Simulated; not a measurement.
# Si2Mo(001) (I4/mmm bulk, slab 6 Å thick) with one adsorbed NH2 in a 2 × 2 cell: relaxation and tunnelling images, part 3 of 4

The task: relax Si2Mo(001) (I4/mmm bulk, slab 6 Å thick) with one adsorbed NH2 in a 2 × 2 cell and compute the vacuum tail of its states by energy, as an STM tip samples it, and see how charge moves on adsorption.

DFT PBEsol, scalar-relativistic, plane waves, PAW.

### Step 4. Slab and adsorbate together, for the difference

Contents of input.yaml:

```yaml
crystal:
  lattice:
    - [6.4, 0.0, 0.0]
    - [0.0, 6.4, 0.0]
    - [0.0, 0.0, 26.0499252732]
  atoms:
    - { symbol: Si, position: [0.0, 0.0, 0.3454904344] }
    - { symbol: Si, position: [0.0, 0.5, 0.3454904344] }
    - { symbol: Si, position: [0.5, 0.0, 0.3454904344] }
    - { symbol: Si, position: [0.5, 0.5, 0.3454904344] }
    - { symbol: Mo, position: [0.25, 0.25, 0.3958854684] }
    - { symbol: Mo, position: [0.25, 0.75, 0.3958854684] }
    - { symbol: Mo, position: [0.75, 0.25, 0.3958854684] }
    - { symbol: Mo, position: [0.75, 0.75, 0.3958854684] }
    - { symbol: Si, position: [0.0, 0.0, 0.4462805119] }
    - { symbol: Si, position: [0.0, 0.5, 0.4462805119] }
    - { symbol: Si, position: [0.5, 0.0, 0.4462805119] }
    - { symbol: Si, position: [0.5, 0.5, 0.4462805119] }
    - { symbol: Si, position: [0.2512740719, 0.2499863253, 0.4936687936] }
    - { symbol: Si, position: [0.2582451128, 0.7499923421, 0.494632031] }
    - { symbol: Si, position: [0.7487259281, 0.2500136747, 0.4936687936] }
    - { symbol: Si, position: [0.7417548872, 0.7500076579, 0.494632031] }
    - { symbol: Mo, position: [-7.493e-07, -0.0042182345, 0.5417479801] }
    - { symbol: Mo, position: [7.493e-07, 0.5042182345, 0.5417479801] }
    - { symbol: Mo, position: [0.5000669423, 0.0088128556, 0.5482657083] }
    - { symbol: Mo, position: [0.4999330577, 0.4911871444, 0.5482657083] }
    - { symbol: Si, position: [0.2166325729, 0.2500032592, 0.5923730036] }
    - { symbol: Si, position: [0.2505672222, 0.7500517424, 0.5909439644] }
    - { symbol: Si, position: [0.7833674271, 0.2499967408, 0.5923730036] }
    - { symbol: Si, position: [0.7494327778, 0.7499482576, 0.5909439644] }
    - { symbol: "N", position: [0.0, 0.25, 0.6487713583] }
    - { symbol: H, position: [0.0001792174, 0.1185774087, 0.671645108] }
    - { symbol: H, position: [0.9998207826, 0.3814225913, 0.671645108] }
basis:
  ecutwfc: 600.0
  fft_grid_basis: typed
kpoints:
  mp_grid: { grid: [4, 4, 1] }
hamiltonian:
  xc: pbesol
  pseudopotentials: { kind: paw }
scf:
  occupations: { method: gaussian, width: 0.1 }
output:
  forces: true
  eigenvalues: true
  write_density: true
  volumetric_format: npy
  bader: true
efield:
  axis: 3
  dipole_correction: true
  ramp_width: 0.04
checkpoint:
  read: start.run
  write: ck
  compress: false
  write_wavefunctions: false
  write_every: 100000
```

Started as:

```console
$ dft run input.yaml --threads 4 --pin off --max-ram 8847MiB --backend cpu --events-out ev --progress --plain --runs-dir out
```

Log:

```text
Warning: checkpoint.read: spin treatment differs: saved collinear, current unpolarized; the saved charge density seeds this run and the saved magnetisation is not carried: this deck is unpolarised; the saved density holds an absolute magnetisation of 5.6e-5 μB; saved orbitals and DFT+U occupations are not carried; the saved PAW projector densities are carried summed over spin
Warning: RAYON_NUM_THREADS=4 ignored (pool sized by the plan → 4); use --threads N
Engine: dft, aarch64-unknown-linux-gnu
Pseudopotentials: kind: paw
Pseudopotential: Si, paw, valence charge 4, recommended cutoff 420 eV (normal), Si.paw
Pseudopotential: Mo, paw, valence charge 14, recommended cutoff 420 eV (normal), Mo.paw
Pseudopotential: N, paw, valence charge 5, recommended cutoff 420 eV (normal), N.paw
Pseudopotential: H, paw, valence charge 1, recommended cutoff 420 eV (normal), H.paw
Functional definition: PBEsol
  exchange = pbesol_x
  correlation = pbesol_c
Crystal: 27 atoms, lattice volume = 1067.005 Å³
Basis set: ecut = 600 eV, 35605 PW (Γ), exchange–correlation on 108×108×432 points (8 copies of the dense FFT grid, shifted against one another)
Bands: 119, of which v1, the nominal top of the filled ones, is band 92 counted from 1 (91 counted from 0)
Symmetry: 2 space group operations
Space group: P2 (ITA 3), of the structure as read, at distance tolerance 1.0e-4 Å
k-points: 10 of 16
Non-local potential: Si, projectors of the file, l = 0: 2, l = 1: 2, l = 2: 2
Non-local potential: Mo, projectors of the file, l = 0: 3, l = 1: 2, l = 2: 2, l = 3: 1
Non-local potential: N, projectors of the file, l = 0: 2, l = 1: 2, l = 2: 1
Non-local potential: H, projectors of the file, l = 0: 2, l = 1: 1
PAW form: soft (Blöchl's): semilocal exchange-correlation on the pseudo side does not see the compensation charge
PAW frozen core: Si, regenerated for the run's functional, and the local potential with it (the file was generated under x = pbe(κ = 0.804, μ = 0.2195149727645171), c = pbe(β = 0.06672455060314922))
PAW frozen core: Mo, regenerated for the run's functional, and the local potential with it (the file was generated under x = pbe(κ = 0.804, μ = 0.2195149727645171), c = pbe(β = 0.06672455060314922))
PAW frozen core: N, regenerated for the run's functional, and the local potential with it (the file was generated under x = pbe(κ = 0.804, μ = 0.2195149727645171), c = pbe(β = 0.06672455060314922))
PAW one-centre angular grid: Si, 110 points (default); XC on 64 Gauss nodes
PAW one-centre angular grid: Mo, 590 points (default); XC on 64 Gauss nodes
PAW one-centre angular grid: N, 110 points (default); XC on 64 Gauss nodes
PAW one-centre angular grid: H, 110 points (default); XC on 64 Gauss nodes
Initial density: read from a saved state, or passed on in memory by an earlier SCF of this step, an earlier step, the calling program or the single point that the run made first
Initial wavefunctions: pseudopotential atomic-orbital guess
Functional: x = pbesol(κ = 0.804, μ = 0.12345679012345678), c = pbesol(β = 0.046)
iter 1 solved again at ethr=1.78e-6 eV; its pass at ethr=3.10e-3 eV (dr2=3.25e-3 eV) is discarded
SCF iter   1: F=—  HF=-49535.897894 eV  |F-HF|=—  |Δ(HF+E_count)|=         —  Δρ=2.56e-6  dr2=8.78e-8  ethr=1.78e-6  p=0.359 e·Å  D=6.08e-2 V/Å  ΔV_dip=-1.59 eV  dr2_dipole=3.46e-9  V_vac-E_F(+/−)=2.92/4.50 eV  ⟨swp⟩=4.6  Hψ=10058  notcnv=0  defer=2
efield: sawtooth ramp at fractional position 0.9800 (handed on by an earlier solve), width 0.0400; the density the first Hamiltonian is built on has a dipole p = 0.359 e·Å; the dipole correction subtracts the counter field D = 6.08e-2 V/Å, which shifts the + side's vacuum level by -1.59 eV against the − side's; the planar-averaged density in the ramp window peaks in size at 1.3e-6 e/Å³
eigensolver tolerance schedule: the retry pair's looser diagonalisation over-reported the residual by 37072.30 of it (diagonalisation noise at an unbounded share of the residual, at the tolerance the schedule requests for it); recorded, not acted on — ethr = c·dr2/N_el stays at c = 1.0e-1
preconditioner: auto → LDOS  [metal: Δε(μ)=0.052 eV  Ē_g=6.854 eV  σ=0.100 eV  W_gap=0.27  n_scr=148 (ndim 8)  ℏωp=12.4 eV  f_vac=0.594  D(μ)=11.72/eV (n_scr^D=58)  β→1.0]
SCF iter   2: F=—  HF=-49535.898730 eV  |F-HF|=—  |Δ(HF+E_count)|=   8.36e-4  Δρ=3.12e-6  dr2=1.86e-7  ethr=4.80e-11  p=0.359 e·Å  D=6.08e-2 V/Å  ΔV_dip=-1.59 eV  dr2_dipole=1.26e-9  V_vac-E_F(+/−)=2.92/4.50 eV  ⟨swp⟩=23.2  Hψ=8834  notcnv=0
SCF iter   3: F=-49535.898730 eV  HF=-49535.898730 eV  |F-HF|=1.02e-8  |Δ(HF+E_count)|=   2.30e-8  Δρ=1.40e-6  dr2=2.00e-8  ethr=4.80e-11  p=0.359 e·Å  D=6.08e-2 V/Å  ΔV_dip=-1.59 eV  dr2_dipole=3.07e-10  V_vac-E_F(+/−)=2.92/4.50 eV  ⟨swp⟩=4.2  Hψ=4305  notcnv=0
SCF 1 converged in 3 iterations: F = -49535.898730 eV  dr2 = 2.00e-8
SCF converged after 3 iterations
Free energy (F): -49535.898730 eV
Harris-Foulkes:  -49535.898730 eV  (|F-HF|=1.02e-8)
Internal energy: -49535.840110 eV  (E = F + TS)
E sigma→0 (E₀):  -49535.869420 eV
Entropy (-TS):   -0.058620 eV (-2.171 meV/atom)
Fermi energy:    2.339624 eV
Dipole field:    D = 0.060838 V/Å  (p = 0.358739 e·Å, saw-weighted, corrected)
Work function:   Φ+ = 2.9199 eV   Φ− = 4.5047 eV
Levels:          The Fermi level and band energies are counted from a zero that moves with the ramp; work functions are not
--- Per-component energies (eV) ---
  E_band       = -2764.931803
  E_kinetic    = 4375.750421
  E_local      = -165745.850713  (includes V_loc(G=0)·N_el)
  E_nonlocal   = 1617.609480
  E_hartree    = 80450.408402
  E_xc         = -2428.868406
  E_vxc        = -2698.783072  (∫ρ·V_xc dr)
  E_paw        = -33255.879366  (= ΣΔE_a)
  E_vpaw       = -1221.133595  (= ΣTr[D̂ρ^β])
  E_aug_tail   = -0.000087  (compensation charges beyond the density's cutoff)
  E_efield     = 0.010912  (sawtooth field / dipole correction)
  E_vefield    = 6.648921  (∫n·V_field dr)
  E_ewald      = 65448.771782
  E_core_change = 2.207464  (= ΣΔE_core)
  E_smearing   = -0.058620  (= −TS)
  E_closure    = -0.000000  (closes the sum)
  Σ components = -49535.898730   (vs F -49535.898730, Δ=0.00e0)
--- Forces (eV/Å), atoms counted from 1 ---
  atom   1  Si     0.00006033    -0.05508986     0.98016598
  atom   2  Si    -0.00006033     0.05508986     0.98016598
  atom   3  Si     0.00002925     0.01388112     0.88763113
  atom   4  Si    -0.00002925    -0.01388112     0.88763113
  atom   5  Mo     0.23444068    -0.00028173    -0.17578900
  atom   6  Mo     0.10014063     0.00020654    -0.00579167
  atom   7  Mo    -0.23444068     0.00028173    -0.17578900
  atom   8  Mo    -0.10014063    -0.00020654    -0.00579167
  atom   9  Si    -0.00005192    -0.01919130    -0.99374265
  atom  10  Si     0.00005192     0.01919130    -0.99374265
  atom  11  Si     0.00029582     0.11277594    -0.69254336
  atom  12  Si    -0.00029582    -0.11277594    -0.69254336
  atom  13  Si    -0.00451321     0.00017445     0.00399685
  atom  14  Si     0.00006846     0.00034969     0.00273580
  atom  15  Si     0.00451321    -0.00017445     0.00399685
  atom  16  Si    -0.00006846    -0.00034969     0.00273580
  atom  17  Mo     0.00243394    -0.00562048    -0.00468741
  atom  18  Mo    -0.00243394     0.00562048    -0.00468741
  atom  19  Mo    -0.00432069     0.00406381     0.00158721
  atom  20  Mo     0.00432069    -0.00406381     0.00158721
  atom  21  Si     0.00091546     0.00088631    -0.00174659
  atom  22  Si    -0.00167842    -0.00059609    -0.00524572
  atom  23  Si    -0.00091546    -0.00088631    -0.00174659
  atom  24  Si     0.00167842     0.00059609    -0.00524572
  atom  25  N      0.00000000     0.00000000     0.00656635
  atom  26  H     -0.00279864     0.00105889     0.00018016
  atom  27  H      0.00279864    -0.00105889     0.00018016
  max |Σ_I F_I| component: 6.78e-5 eV/Å
--- Band table (eV; the first three rows and the last of 10) ---
  k-point 0: bands = ["-58.3129", "-58.2932", "-58.0764", "-58.0582", "-58.0484", "-58.0447", "-58.0306", "-58.0256", "-32.6354", "-32.6101", "-32.5707", "-32.4695", "-32.4449", "-32.4196", "-32.4152", "-32.4111", "-32.3768", "-32.3698", "-32.3682", "-32.2614", "-32.2508", "-32.2314", "-32.2233", "-32.2226", "-32.2211", "-32.2196", "-32.1962", "-32.1724", "-32.1597", "-32.1542", "-32.1348", "-32.1230", "-16.0878", "-10.5133", "-8.3747", "-7.4354", "-7.2601", "-7.1672", "-7.1627", "-7.0445", "-6.9529", "-6.7344", "-6.3742", "-6.2756", "-5.8782", "-5.2457", "-5.2427", "-4.5430", "-3.9619", "-3.9594", "-3.6116", "-3.4516", "-3.1578", "-3.0904", "-2.9455", "-2.9068", "-2.7490", "-2.3516", "-2.2389", "-1.4387", "-1.3465", "-1.0506", "-0.9575", "-0.9128", "-0.8986", "-0.8613", "-0.8403", "-0.6047", "-0.4236", "-0.1974", "-0.1604", "0.1749", "0.1776", "0.2221", "0.2342", "0.3695", "0.4860", "0.4898", "0.5000", "0.6074", "0.7464", "0.7576", "0.8274", "0.9677", "1.6044", "1.6588", "2.0138", "2.0260", "2.0933", "2.1254", "2.1537", "2.1598", "2.6474", "2.8298", "2.9446", "3.0951", "3.2622", "3.3049", "3.4608", "3.4729", "3.8329", "3.9993", "4.5621", "4.5842", "4.6669", "4.7997", "4.8089", "4.8912", "5.1743", "5.3532", "5.4233", "5.8822", "6.1153", "6.1532", "6.2317", "6.3102", "6.4596", "6.4787", "6.5079"]
  k-point 1: bands = ["-58.3105", "-58.2956", "-58.0748", "-58.0567", "-58.0500", "-58.0420", "-58.0321", "-58.0283", "-32.6046", "-32.6016", "-32.5762", "-32.4421", "-32.4326", "-32.4267", "-32.4060", "-32.4000", "-32.3794", "-32.3734", "-32.3421", "-32.2579", "-32.2529", "-32.2466", "-32.2285", "-32.2253", "-32.2252", "-32.2157", "-32.1991", "-32.1977", "-32.1858", "-32.1706", "-32.1515", "-32.1257", "-16.0873", "-10.2844", "-8.5719", "-8.1695", "-7.2301", "-7.1455", "-7.0298", "-6.9259", "-6.7593", "-6.5256", "-6.3580", "-5.9305", "-5.7968", "-5.4248", "-5.1806", "-4.7137", "-4.6715", "-4.4886", "-3.5205", "-3.4225", "-2.8343", "-2.7642", "-2.6260", "-2.2187", "-2.2046", "-2.0427", "-1.9371", "-1.4412", "-1.4201", "-1.2854", "-1.2199", "-1.1370", "-1.1032", "-0.9429", "-0.9331", "-0.6534", "-0.4203", "-0.1103", "-0.0408", "0.1015", "0.1638", "0.2996", "0.3019", "0.3400", "0.3883", "0.4104", "0.4153", "0.4574", "0.5148", "0.6100", "1.1524", "1.2935", "1.3486", "1.6536", "1.6612", "2.0095", "2.1147", "2.2350", "2.2376", "2.2853", "2.2935", "2.5635", "2.6969", "2.9927", "3.1044", "3.3661", "3.5014", "3.7492", "3.9803", "4.1857", "4.3580", "4.3964", "4.4933", "4.6599", "4.7123", "4.7765", "4.8561", "5.1469", "5.2791", "5.2880", "5.4915", "5.5458", "6.0228", "6.1437", "6.1633", "6.2795", "6.3021"]
  k-point 2: bands = ["-58.3070", "-58.2991", "-58.0730", "-58.0550", "-58.0518", "-58.0370", "-58.0338", "-58.0333", "-32.5944", "-32.5864", "-32.5440", "-32.4710", "-32.4341", "-32.4230", "-32.3982", "-32.3812", "-32.3578", "-32.3241", "-32.2971", "-32.2816", "-32.2647", "-32.2532", "-32.2492", "-32.2377", "-32.2343", "-32.2297", "-32.2248", "-32.2049", "-32.2027", "-32.2012", "-32.1480", "-32.1292", "-16.0868", "-9.6267", "-9.6104", "-7.8049", "-7.3966", "-6.9304", "-6.9282", "-6.8805", "-6.6878", "-6.6424", "-6.5952", "-6.1747", "-5.6420", "-5.1668", "-5.0803", "-4.9750", "-4.9636", "-4.1549", "-3.6929", "-3.4286", "-2.4136", "-2.2928", "-2.2424", "-2.2313", "-2.1429", "-1.9509", "-1.7776", "-1.6975", "-1.6358", "-1.5443", "-1.2970", "-1.0879", "-1.0424", "-0.8602", "-0.4904", "-0.4177", "-0.3374", "-0.2912", "-0.2759", "-0.1630", "0.0926", "0.1454", "0.1884", "0.3082", "0.3898", "0.4110", "0.4736", "0.5327", "0.7548", "0.7643", "0.9462", "0.9768", "1.3670", "1.3770", "1.8130", "1.9612", "1.9703", "2.0267", "2.1197", "2.4718", "2.4990", "2.5715", "2.6591", "2.9367", "3.0604", "3.1080", "3.3865", "3.5558", "3.8191", "4.0683", "4.1145", "4.4026", "4.5526", "4.5612", "4.5904", "4.6755", "4.7875", "4.8796", "4.8924", "5.1965", "5.4917", "5.5286", "5.7297", "5.7686", "5.8384", "5.8779", "5.9812"]
  k-point 9: bands = ["-58.3067", "-58.2988", "-58.0640", "-58.0640", "-58.0428", "-58.0428", "-58.0373", "-58.0336", "-32.5462", "-32.5428", "-32.5360", "-32.4694", "-32.4334", "-32.4217", "-32.3605", "-32.3253", "-32.2900", "-32.2852", "-32.2817", "-32.2816", "-32.2784", "-32.2777", "-32.2642", "-32.2641", "-32.2598", "-32.2595", "-32.2373", "-32.2363", "-32.2137", "-32.2120", "-32.2053", "-32.2009", "-16.0859", "-8.9314", "-8.8108", "-8.8092", "-8.6971", "-7.5533", "-7.0699", "-6.7253", "-6.6756", "-6.6074", "-6.1173", "-5.8255", "-5.7251", "-5.6364", "-4.7252", "-4.1544", "-3.7784", "-3.7692", "-3.0947", "-2.8273", "-2.7055", "-2.6727", "-2.6551", "-2.6185", "-1.9614", "-1.9207", "-1.7152", "-1.6149", "-1.3846", "-1.2747", "-1.2224", "-1.0642", "-0.8341", "-0.6468", "-0.6407", "-0.4278", "-0.4125", "-0.4121", "-0.4082", "-0.4033", "-0.2831", "-0.1627", "-0.1285", "0.0042", "0.1261", "0.1810", "0.2742", "0.2773", "0.3363", "0.3827", "0.4163", "0.4394", "1.0239", "1.1092", "1.1804", "1.3992", "2.0011", "2.0923", "2.1878", "2.6281", "2.8177", "2.9015", "3.2142", "3.2308", "3.3461", "3.4194", "3.4506", "3.4925", "3.5567", "3.6086", "3.7361", "4.5865", "4.8939", "4.9880", "5.1370", "5.2140", "5.2212", "5.2240", "5.2384", "5.3746", "5.4482", "5.4538", "5.5893", "5.7559", "5.9516", "5.9906", "6.1389"]
--- Bader charges: 27 sites ---
  site symbol  charge [e]  shift [e]
     0     Si     -0.0751     0.0025
     1     Si     -0.0751     0.0025
     2     Si     -0.0688     0.0025
     3     Si     -0.0688     0.0025
     4     Mo      0.0674     0.0045
     5     Mo      0.0742     0.0045
     6     Mo      0.0675     0.0045
     7     Mo      0.0742     0.0045
     8     Si      0.0414     0.0017
     9     Si      0.0414     0.0017
    10     Si     -0.0105     0.0021
    11     Si     -0.0105     0.0021
    12     Si      0.0198     0.0020
    13     Si     -0.0294     0.0016
    14     Si      0.0198     0.0020
    15     Si     -0.0295     0.0016
    16     Mo     -0.0466     0.0029
    17     Mo     -0.0466     0.0029
    18     Mo      0.1471     0.0034
    19     Mo      0.1471     0.0034
    20     Si      0.3803     0.0018
    21     Si     -0.1356     0.0016
    22     Si      0.3803     0.0018
    23     Si     -0.1355     0.0016
    24      N     -1.5125     0.0021
    25      H      0.3918     0.0041
    26      H      0.3918     0.0041
  estimated error of the sums over rays = 8.9e-4 e
```

Wall time 3.8 min (4 threads of Arm Neoverse N1, shared host); peak memory 4.5 GiB.

Read from this run: work function 2.92 eV (top face), 4.50 eV (bottom face); dipole along +c 0.359 e·Å per cell.

(Part 3 of 4 ends here.)
